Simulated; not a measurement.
# AlAsH2 (triplet): PBE, r2SCAN, PBE0, B3LYP, wB97X-V, wB97M-V over vertical spin and charge gaps, cc-pVTZ

Aim: run AlAsH2 (triplet) with these functionals over vertical spin and charge gaps, and hold them against the top wave-function level at the same points.

Program: an electronic-structure code, Gaussian basis. Level of theory: cc-pVTZ, all electrons in the functionals. These are calculated values, not measurements.

Plan: PBE, r2SCAN, PBE0, B3LYP, wB97X-V, wB97M-V, at charge 0, triplet; charge 0, singlet; charge 0, quintet; charge 1, doublet; charge 1, quartet (not every functional at every point).

14 further runs of the same task are left out: 10 for a known fault of the program, 4 set aside as unsound or not needed. Runs told in other sessions of the task aren't counted.

**1. The geometry**

The geometry is a PBE0/def2-TZVP stationary point (not a proven minimum). No spin-orbit coupling is included. The filled d shell of As may be among the frozen orbitals whatever the setting's name suggests.

4 atoms, charge 0, spin multiplicity 3.

Atoms are counted from 1 here; the program's logs count them from 0.

Bond lengths: Al1–As2 2.435 Å, Al1–H3 1.589 Å, Al1–H4 1.589 Å. Angles: As2–Al1–H3 120.0°, As2–Al1–H4 120.0°, H3–Al1–H4 120.0°.

Coordinates:

```
Al    0.00000    0.00000    1.74025
As    0.00000    0.00000   -0.69491
H     0.00000    1.37584    2.53427
H     0.00000   -1.37584    2.53427
```

No dispersion term is added; wB97X-V, wB97M-V hold VV10 nonlocal correlation. B3LYP takes the VWN-RPA correlation.

The geometry shown and the zero of energy belong to the point charge 0, triplet. The yardstick, UCCSDT(Q), and other wave-function levels (R restricted, U unrestricted, valence and pair active spaces) come from earlier runs.

**2. PBE, charge 0, triplet**

in.yaml

```yaml
crystal:
  periodic: [false, false, false]
  atoms:
    - {symbol: Al, position_ang: [0.000000, 0.000000, 1.740252]}
    - {symbol: As, position_ang: [0.000000, 0.000000, -0.694906]}
    - {symbol: H, position_ang: [0.000000, 1.375836, 2.534270]}
    - {symbol: H, position_ang: [0.000000, -1.375836, 2.534270]}
basis:
  gaussian: {orbitals: cc-pVTZ}
magnetization: {spin_polarized: true, initial_magnetization: 2}
hamiltonian: {xc: {name: PBE}}
output: {orbitals: {seedname: orbitals}}
```

On the command line:

```
> dft run in.yaml --threads 2 --pin off --events-out ev --progress --plain --max-ram 24576MiB --backend cuda --devices 0, --max-vram 18GiB
```

The log of the run (excerpt; [...] marks lines left out):

```text
Functional definition: PBE
  name "PBE"
  cite "Perdew, Burke & Ernzerhof, Phys. Rev. Lett. 77, 3865 (1996) doi:10.1103/PhysRevLett.77.3865"
  parent pbe
[...]
764 factors; their error is unknown
[...]
mean field -67457.71337559 eV, -2479.0252420726 hartree, gradient 6.1e-5 eV, S^2 2.003616; 0 other end points of the search recorded, 0 dependent functions left out
reference -67457.71341566 eV, -2479.0252435453 hartree; 25, 23 occupied and 80, 82 virtual orbitals, 764 factors
Total energy: -67457.71341566 eV, -2479.0252435453 hartree
```

It took 6 s on 1 × H100 (card shared with other runs) with 2 threads of AMD EPYC 7R13, shared host; peak host memory 0.75 GiB.

From the report: ⟨S²⟩ of the determinant 2.004 (pure triplet: 2.00).

**3. PBE, charge 0, singlet**

Edit in.yaml of step 2 so:

```diff
@@ -9,3 +9,3 @@
   gaussian: {orbitals: cc-pVTZ}
-magnetization: {spin_polarized: true, initial_magnetization: 2}
+magnetization: {spin_polarized: true, initial_magnetization: 0}
 hamiltonian: {xc: {name: PBE}}
```

On the command line:

```
> dft run in.yaml --threads 1 --pin off --events-out ev --progress --plain --max-ram 4096MiB --backend cpu
```

The log of the run (excerpt; [...] marks lines left out):

```text
Functional definition: PBE
  name "PBE"
  cite "Perdew, Burke & Ernzerhof, Phys. Rev. Lett. 77, 3865 (1996) doi:10.1103/PhysRevLett.77.3865"
  parent pbe
[...]
764 factors; their error is unknown
[...]
mean field -67457.45912196 eV, -2479.0158984242 hartree, gradient 2.5e-6 eV, S^2 0.956274; 14 other end points of the search recorded, 0 dependent functions left out
reference -67457.45916047 eV, -2479.0158998391 hartree; 24, 24 occupied and 81, 81 virtual orbitals, 764 factors
Total energy: -67457.45916047 eV, -2479.0158998391 hartree
```

Run time: 25 s. Hardware: 1 thread of AMD EPYC 7R13, shared host; peak memory 0.25 GiB.

From the report: ⟨S²⟩ of the determinant 0.956 (pure singlet: 0.00). The determinant of PBE (⟨S²⟩ 0.96) is far from a pure spin state, so its energy mixes those of several spin states; that is harmless only where they are near-degenerate.

From charge 0, triplet: +24.5 kJ/mol.

**4. PBE, charge 0, quintet**

Edit in.yaml of step 3 so:

```diff
@@ -9,3 +9,3 @@
   gaussian: {orbitals: cc-pVTZ}
-magnetization: {spin_polarized: true, initial_magnetization: 0}
+magnetization: {spin_polarized: true, initial_magnetization: 4}
 hamiltonian: {xc: {name: PBE}}
```

On the command line:

```
> dft run in.yaml --threads 2 --pin off --events-out ev --progress --plain --max-ram 24576MiB --backend cuda --devices 0, --max-vram 18GiB
```

The log of the run (excerpt; [...] marks lines left out):

```text
Functional definition: PBE
  name "PBE"
  cite "Perdew, Burke & Ernzerhof, Phys. Rev. Lett. 77, 3865 (1996) doi:10.1103/PhysRevLett.77.3865"
  parent pbe
[...]
764 factors; their error is unknown
[...]
mean field -67454.12980534 eV, -2478.8935482950 hartree, gradient 5.4e-6 eV, S^2 6.003071; 7 other end points of the search recorded, 0 dependent functions left out
reference -67454.12984899 eV, -2478.8935498991 hartree; 26, 22 occupied and 79, 83 virtual orbitals, 764 factors
Total energy: -67454.12984899 eV, -2478.8935498991 hartree
```

Run time: 14 s. Hardware: 1 × H100 (card shared with other runs) with 2 threads of AMD EPYC 7R13, shared host; peak host memory 0.76 GiB.

From the report: ⟨S²⟩ of the determinant 6.003 (pure quintet: 6.00).

From charge 0, triplet: +345.8 kJ/mol.

**5. PBE, charge 1, doublet**

Edit in.yaml of step 4 so:

```diff
@@ -9,3 +9,4 @@
   gaussian: {orbitals: cc-pVTZ}
-magnetization: {spin_polarized: true, initial_magnetization: 4}
+total_charge: 1
+magnetization: {spin_polarized: true, initial_magnetization: 1}
 hamiltonian: {xc: {name: PBE}}
```

Launched as before.

The log of the run (excerpt; [...] marks lines left out):

```text
Functional definition: PBE
  name "PBE"
  cite "Perdew, Burke & Ernzerhof, Phys. Rev. Lett. 77, 3865 (1996) doi:10.1103/PhysRevLett.77.3865"
  parent pbe
[...]
764 factors; their error is unknown
[...]
mean field -67448.80172594 eV, -2478.6977449886 hartree, gradient 9.0e-6 eV, S^2 0.916037; 21 other end points of the search recorded, 0 dependent functions left out
reference -67448.80176578 eV, -2478.6977464527 hartree; 24, 23 occupied and 81, 82 virtual orbitals, 764 factors
Total energy: -67448.80176578 eV, -2478.6977464527 hartree
```

Wall time 8.5 s (1 × H100 (card shared with other runs) with 2 threads of AMD EPYC 7R13, shared host); peak host memory 0.77 GiB.

From the report: ⟨S²⟩ of the determinant 0.916 (pure doublet: 0.75).

From charge 0, triplet: +859.8 kJ/mol.

**6. PBE, charge 1, quartet**

Edit in.yaml of step 5 so:

```diff
@@ -10,3 +10,3 @@
 total_charge: 1
-magnetization: {spin_polarized: true, initial_magnetization: 1}
+magnetization: {spin_polarized: true, initial_magnetization: 3}
 hamiltonian: {xc: {name: PBE}}
```

Launched as before.

The log of the run (excerpt; [...] marks lines left out):

```text
Functional definition: PBE
  name "PBE"
  cite "Perdew, Burke & Ernzerhof, Phys. Rev. Lett. 77, 3865 (1996) doi:10.1103/PhysRevLett.77.3865"
  parent pbe
[...]
764 factors; their error is unknown
[...]
mean field -67448.67144768 eV, -2478.6929573507 hartree, gradient 1.9e-5 eV, S^2 3.752197; 3 other end points of the search recorded, 0 dependent functions left out
reference -67448.67148919 eV, -2478.6929588763 hartree; 25, 22 occupied and 80, 83 virtual orbitals, 764 factors
Total energy: -67448.67148919 eV, -2478.6929588763 hartree
```

Run time: 8 s. Hardware: 1 × H100 (card shared with other runs) with 2 threads of AMD EPYC 7R13, shared host; peak host memory 0.76 GiB.

From the report: ⟨S²⟩ of the determinant 3.752 (pure quartet: 3.75).

From charge 0, triplet: +872.4 kJ/mol.

**7. r2SCAN, charge 0, triplet**

Edit in.yaml of step 6 so:

```diff
@@ -9,5 +9,4 @@
   gaussian: {orbitals: cc-pVTZ}
-total_charge: 1
-magnetization: {spin_polarized: true, initial_magnetization: 3}
-hamiltonian: {xc: {name: PBE}}
-output: {orbitals: {seedname: orbitals}}
+magnetization: {spin_polarized: true, initial_magnetization: 2}
+hamiltonian: {xc: {name: r2SCAN}}
+output: {forces: true}
```

The command is unchanged.

The log of the run:

```text
Functional definition: r2SCAN
  name "r2SCAN"
  cite "Furness, Kaplan, Ning, Perdew & Sun, J. Phys. Chem. Lett. 11, 8208 (2020) doi:10.1021/acs.jpclett.0c02405"
  cite "Furness, Kaplan, Ning, Perdew & Sun, J. Phys. Chem. Lett. 11, 9248 (2020) doi:10.1021/acs.jpclett.0c03077"
  parent r2scan
  parameter k0 = 0.174
  parameter k1 = 0.065
  parameter a1 = 4.9479
  exchange = r2scan_x(k0 = k0, k1 = k1, a1 = a1)
  correlation = r2scan_c
764 factors; their error is unknown
mean field evaluation 1: about -67469.0964 eV, gradient 9.6e0 eV
mean field evaluation 2: about -67469.5927 eV, gradient 4.8e0 eV
mean field evaluation 4: about -67469.8001 eV, gradient 4.7e-1 eV
mean field evaluation 8: about -67469.7874 eV, gradient 6.8e-2 eV
mean field evaluation 16: about -67468.7576 eV, gradient 6.4e0 eV
mean field -67469.78740568 eV, -2479.4689544943 hartree, gradient 7.7e-5 eV, S^2 2.006921; 1 other end points of the search recorded, 0 dependent functions left out
the calculation of the forces begins
reference -67469.78742076 eV, -2479.4689550485 hartree; 25, 23 occupied and 80, 82 virtual orbitals, 764 factors
Total energy: -67469.78742076 eV, -2479.4689550485 hartree
Atom 0 at     0.000000     0.000000     1.740252 Å, force     0.000000     0.000000    -0.010745 eV/Å
Atom 1 at     0.000000     0.000000    -0.694906 Å, force    -0.000000    -0.000000    -0.014301 eV/Å
Atom 2 at     0.000000     1.375836     2.534270 Å, force    -0.000000     0.011709     0.012523 eV/Å
Atom 3 at     0.000000    -1.375836     2.534270 Å, force    -0.000000    -0.011709     0.012523 eV/Å
Dipole moment:     0.000000     0.000000     0.063253 e Å
```

Wall time 11 s (1 × H100 (card shared with other runs) with 2 threads of AMD EPYC 7R13, shared host); peak host memory 0.78 GiB.

From the report: ⟨S²⟩ of the determinant 2.007 (pure triplet: 2.00).

**8. r2SCAN, charge 0, singlet**

Edit in.yaml of step 7 so:

```diff
@@ -9,4 +9,3 @@
   gaussian: {orbitals: cc-pVTZ}
-magnetization: {spin_polarized: true, initial_magnetization: 2}
+magnetization: {spin_polarized: true, initial_magnetization: 0}
 hamiltonian: {xc: {name: r2SCAN}}
-output: {forces: true}
```

On the command line:

```
> dft run in.yaml --threads 1 --pin off --events-out ev --progress --plain --max-ram 4096MiB --backend cpu
```

The log of the run (excerpt; [...] marks lines left out):

```text
Functional definition: r2SCAN
  name "r2SCAN"
  cite "Furness, Kaplan, Ning, Perdew & Sun, J. Phys. Chem. Lett. 11, 8208 (2020) doi:10.1021/acs.jpclett.0c02405"
  cite "Furness, Kaplan, Ning, Perdew & Sun, J. Phys. Chem. Lett. 11, 9248 (2020) doi:10.1021/acs.jpclett.0c03077"
  parent r2scan
[...]
764 factors; their error is unknown
[...]
mean field -67469.54727849 eV, -2479.4601299829 hartree, gradient 3.0e-6 eV, S^2 0.984446; 13 other end points of the search recorded, 0 dependent functions left out
reference -67469.54729335 eV, -2479.4601305291 hartree; 24, 24 occupied and 81, 81 virtual orbitals, 764 factors
Total energy: -67469.54729335 eV, -2479.4601305291 hartree
```

It took 55 s on 1 thread of AMD EPYC 7R13, shared host; peak memory 0.29 GiB.

From the report: ⟨S²⟩ of the determinant 0.984 (pure singlet: 0.00). The determinant of r2SCAN (⟨S²⟩ 0.98) is far from a pure spin state, so its energy mixes those of several spin states; that is harmless only where they are near-degenerate.

From charge 0, triplet: +23.2 kJ/mol.

**9. r2SCAN, charge 0, quintet**

Edit in.yaml of step 8 so:

```diff
@@ -9,3 +9,4 @@
   gaussian: {orbitals: cc-pVTZ}
-magnetization: {spin_polarized: true, initial_magnetization: 0}
+magnetization: {spin_polarized: true, initial_magnetization: 4}
 hamiltonian: {xc: {name: r2SCAN}}
+output: {forces: true}
```

On the command line:

```
> dft run in.yaml --threads 2 --pin off --events-out ev --progress --plain --max-ram 24576MiB --backend cuda --devices 0, --max-vram 18GiB
```

The log of the run:

```text
Functional definition: r2SCAN
  name "r2SCAN"
  cite "Furness, Kaplan, Ning, Perdew & Sun, J. Phys. Chem. Lett. 11, 8208 (2020) doi:10.1021/acs.jpclett.0c02405"
  cite "Furness, Kaplan, Ning, Perdew & Sun, J. Phys. Chem. Lett. 11, 9248 (2020) doi:10.1021/acs.jpclett.0c03077"
  parent r2scan
  parameter k0 = 0.174
  parameter k1 = 0.065
  parameter a1 = 4.9479
  exchange = r2scan_x(k0 = k0, k1 = k1, a1 = a1)
  correlation = r2scan_c
764 factors; their error is unknown
mean field evaluation 1: about -67464.4823 eV, gradient 1.3e1 eV
mean field evaluation 2: about -67448.5436 eV, gradient 3.9e1 eV
mean field evaluation 4: about -67466.1307 eV, gradient 1.1e0 eV
mean field evaluation 8: about -67466.1438 eV, gradient 5.1e-2 eV
mean field evaluation 16: about -67466.1307 eV, gradient 1.8e-4 eV
mean field evaluation 32: about -67463.0061 eV, gradient 6.5e-2 eV
mean field -67466.13069606 eV, -2479.3345728943 hartree, gradient 2.8e-5 eV, S^2 6.007004; 7 other end points of the search recorded, 0 dependent functions left out
the calculation of the forces begins
reference -67466.13071247 eV, -2479.3345734974 hartree; 26, 22 occupied and 79, 83 virtual orbitals, 764 factors
Total energy: -67466.13071247 eV, -2479.3345734974 hartree
Atom 0 at     0.000000     0.000000     1.740252 Å, force     0.000000    -0.000000     2.387081 eV/Å
Atom 1 at     0.000000     0.000000    -0.694906 Å, force    -0.000000    -0.000000    -1.349466 eV/Å
Atom 2 at     0.000000     1.375836     2.534270 Å, force    -0.000000     0.365521    -0.518807 eV/Å
Atom 3 at     0.000000    -1.375836     2.534270 Å, force    -0.000000    -0.365521    -0.518807 eV/Å
Dipole moment:     0.000000     0.000000    -0.815396 e Å
```

It took 9.5 s on 1 × H100 (card shared with other runs) with 2 threads of AMD EPYC 7R13, shared host; peak host memory 0.79 GiB.

From the report: ⟨S²⟩ of the determinant 6.007 (pure quintet: 6.00).

From charge 0, triplet: +352.8 kJ/mol.

**10. r2SCAN, charge 1, doublet**

Edit in.yaml of step 9 so:

```diff
@@ -9,3 +9,4 @@
   gaussian: {orbitals: cc-pVTZ}
-magnetization: {spin_polarized: true, initial_magnetization: 4}
+total_charge: 1
+magnetization: {spin_polarized: true, initial_magnetization: 1}
 hamiltonian: {xc: {name: r2SCAN}}
```

Launched as before.

The log of the run:

```text
Functional definition: r2SCAN
  name "r2SCAN"
  cite "Furness, Kaplan, Ning, Perdew & Sun, J. Phys. Chem. Lett. 11, 8208 (2020) doi:10.1021/acs.jpclett.0c02405"
  cite "Furness, Kaplan, Ning, Perdew & Sun, J. Phys. Chem. Lett. 11, 9248 (2020) doi:10.1021/acs.jpclett.0c03077"
  parent r2scan
  parameter k0 = 0.174
  parameter k1 = 0.065
  parameter a1 = 4.9479
  exchange = r2scan_x(k0 = k0, k1 = k1, a1 = a1)
  correlation = r2scan_c
764 factors; their error is unknown
mean field evaluation 1: about -67459.2601 eV, gradient 1.1e1 eV
mean field evaluation 2: about -67439.1297 eV, gradient 3.5e1 eV
mean field evaluation 4: about -67460.4576 eV, gradient 2.9e0 eV
mean field evaluation 8: about -67460.6029 eV, gradient 1.8e-1 eV
mean field evaluation 16: about -67460.5907 eV, gradient 8.2e-4 eV
mean field evaluation 32: about -67460.6759 eV, gradient 8.5e-6 eV
mean field evaluation 64: about -67460.0906 eV, gradient 1.7e-3 eV
mean field evaluation 96: about -67460.3868 eV, gradient 4.4e-1 eV
mean field evaluation 128: about -67460.3952 eV, gradient 4.2e-2 eV
mean field evaluation 160: about -67460.3952 eV, gradient 4.0e-2 eV
mean field -67460.67594288 eV, -2479.1341144125 hartree, gradient 8.5e-6 eV, S^2 1.260990; 17 other end points of the search recorded, 0 dependent functions left out
the calculation of the forces begins
reference -67460.67595866 eV, -2479.1341149924 hartree; 24, 23 occupied and 81, 82 virtual orbitals, 764 factors
WARN: the results are in doubt because the forces break the atoms' symmetry
Total energy: -67460.67595866 eV, -2479.1341149924 hartree
Atom 0 at     0.000000     0.000000     1.740252 Å, force    -0.000000    -0.144855     1.163679 eV/Å
Atom 1 at     0.000000     0.000000    -0.694906 Å, force     0.000000     0.023915    -0.473047 eV/Å
Atom 2 at     0.000000     1.375836     2.534270 Å, force     0.000000     0.225650    -0.331582 eV/Å
Atom 3 at     0.000000    -1.375836     2.534270 Å, force     0.000000    -0.104709    -0.359050 eV/Å
Dipole moment:     0.000000     0.022150     0.320154 e Å
In doubt: the forces break the atoms' symmetry
```

Run time: 10 s. Hardware: 1 × H100 (card shared with other runs) with 2 threads of AMD EPYC 7R13, shared host; peak host memory 0.8 GiB.

From the report: ⟨S²⟩ of the determinant 1.261 (pure doublet: 0.75). The determinant of r2SCAN (⟨S²⟩ 1.26) is far from a pure spin state, so its energy mixes those of several spin states; that is harmless only where they are near-degenerate. The program marks this result as in doubt; its last lines say why.

From charge 0, triplet: +879.1 kJ/mol.

**11. r2SCAN, charge 1, quartet**

Edit in.yaml of step 10 so:

```diff
@@ -10,3 +10,3 @@
 total_charge: 1
-magnetization: {spin_polarized: true, initial_magnetization: 1}
+magnetization: {spin_polarized: true, initial_magnetization: 3}
 hamiltonian: {xc: {name: r2SCAN}}
```

Same command.

The log of the run:

```text
Functional definition: r2SCAN
  name "r2SCAN"
  cite "Furness, Kaplan, Ning, Perdew & Sun, J. Phys. Chem. Lett. 11, 8208 (2020) doi:10.1021/acs.jpclett.0c02405"
  cite "Furness, Kaplan, Ning, Perdew & Sun, J. Phys. Chem. Lett. 11, 9248 (2020) doi:10.1021/acs.jpclett.0c03077"
  parent r2scan
  parameter k0 = 0.174
  parameter k1 = 0.065
  parameter a1 = 4.9479
  exchange = r2scan_x(k0 = k0, k1 = k1, a1 = a1)
  correlation = r2scan_c
764 factors; their error is unknown
mean field evaluation 1: about -67459.8370 eV, gradient 9.9e0 eV
mean field evaluation 2: about -67459.7529 eV, gradient 8.8e0 eV
mean field evaluation 4: about -67460.6552 eV, gradient 8.5e-1 eV
mean field evaluation 8: about -67460.6455 eV, gradient 9.0e-2 eV
mean field evaluation 16: about -67460.6455 eV, gradient 3.0e-5 eV
mean field evaluation 32: about -67460.4045 eV, gradient 1.6e0 eV
mean field -67460.64550681 eV, -2479.1329959073 hartree, gradient 3.0e-5 eV, S^2 3.755125; 4 other end points of the search recorded, 0 dependent functions left out
the calculation of the forces begins
reference -67460.64552300 eV, -2479.1329965023 hartree; 25, 22 occupied and 80, 83 virtual orbitals, 764 factors
Total energy: -67460.64552300 eV, -2479.1329965023 hartree
Atom 0 at     0.000000     0.000000     1.740252 Å, force     0.000000     0.000000     2.100610 eV/Å
Atom 1 at     0.000000     0.000000    -0.694906 Å, force     0.000000    -0.000000    -0.904833 eV/Å
Atom 2 at     0.000000     1.375836     2.534270 Å, force    -0.000000     0.204089    -0.597888 eV/Å
Atom 3 at     0.000000    -1.375836     2.534270 Å, force    -0.000000    -0.204089    -0.597888 eV/Å
Dipole moment:     0.000000     0.000000     0.328505 e Å
```

It took 7 s on 1 × H100 (card shared with other runs) with 2 threads of AMD EPYC 7R13, shared host; peak host memory 0.79 GiB.

From the report: ⟨S²⟩ of the determinant 3.755 (pure quartet: 3.75).

From charge 0, triplet: +882.1 kJ/mol.

**12. PBE0, charge 0, triplet**

Edit in.yaml of step 11 so:

```diff
@@ -9,5 +9,4 @@
   gaussian: {orbitals: cc-pVTZ}
-total_charge: 1
-magnetization: {spin_polarized: true, initial_magnetization: 3}
-hamiltonian: {xc: {name: r2SCAN}}
-output: {forces: true}
+magnetization: {spin_polarized: true, initial_magnetization: 2}
+hamiltonian: {xc: {name: PBE0}}
+output: {forces: true, orbitals: {seedname: orbitals}}
```

The command is unchanged.

The log of the run (excerpt; [...] marks lines left out):

```text
Functional definition: PBE0
  name "PBE0"
  cite "Adamo & Barone, J. Chem. Phys. 110, 6158 (1999) doi:10.1063/1.478522"
  cite "Perdew, Burke & Ernzerhof, Phys. Rev. Lett. 77, 3865 (1996) doi:10.1103/PhysRevLett.77.3865"
  parent pbe
[...]
829 factors; their error is unknown
[...]
mean field -67460.27370759 eV, -2479.1193325383 hartree, gradient 3.3e-5 eV, S^2 2.005012; 1 other end points of the search recorded, 0 dependent functions left out
[...]
Total energy: -67460.27373778 eV, -2479.1193336477 hartree
Atom 0 at     0.000000     0.000000     1.740252 Å, force     0.000000     0.000000     0.003620 eV/Å
Atom 1 at     0.000000     0.000000    -0.694906 Å, force     0.000000    -0.000000    -0.039893 eV/Å
Atom 2 at     0.000000     1.375836     2.534270 Å, force    -0.000000     0.033091     0.018136 eV/Å
Atom 3 at     0.000000    -1.375836     2.534270 Å, force    -0.000000    -0.033091     0.018136 eV/Å
Dipole moment:     0.000000     0.000000     0.055995 e Å
```

Wall time 7 s (1 × H100 (card shared with other runs) with 2 threads of AMD EPYC 7R13, shared host); peak host memory 0.79 GiB.

From the report: ⟨S²⟩ of the determinant 2.005 (pure triplet: 2.00).

(Continued in part 2 of 3.)
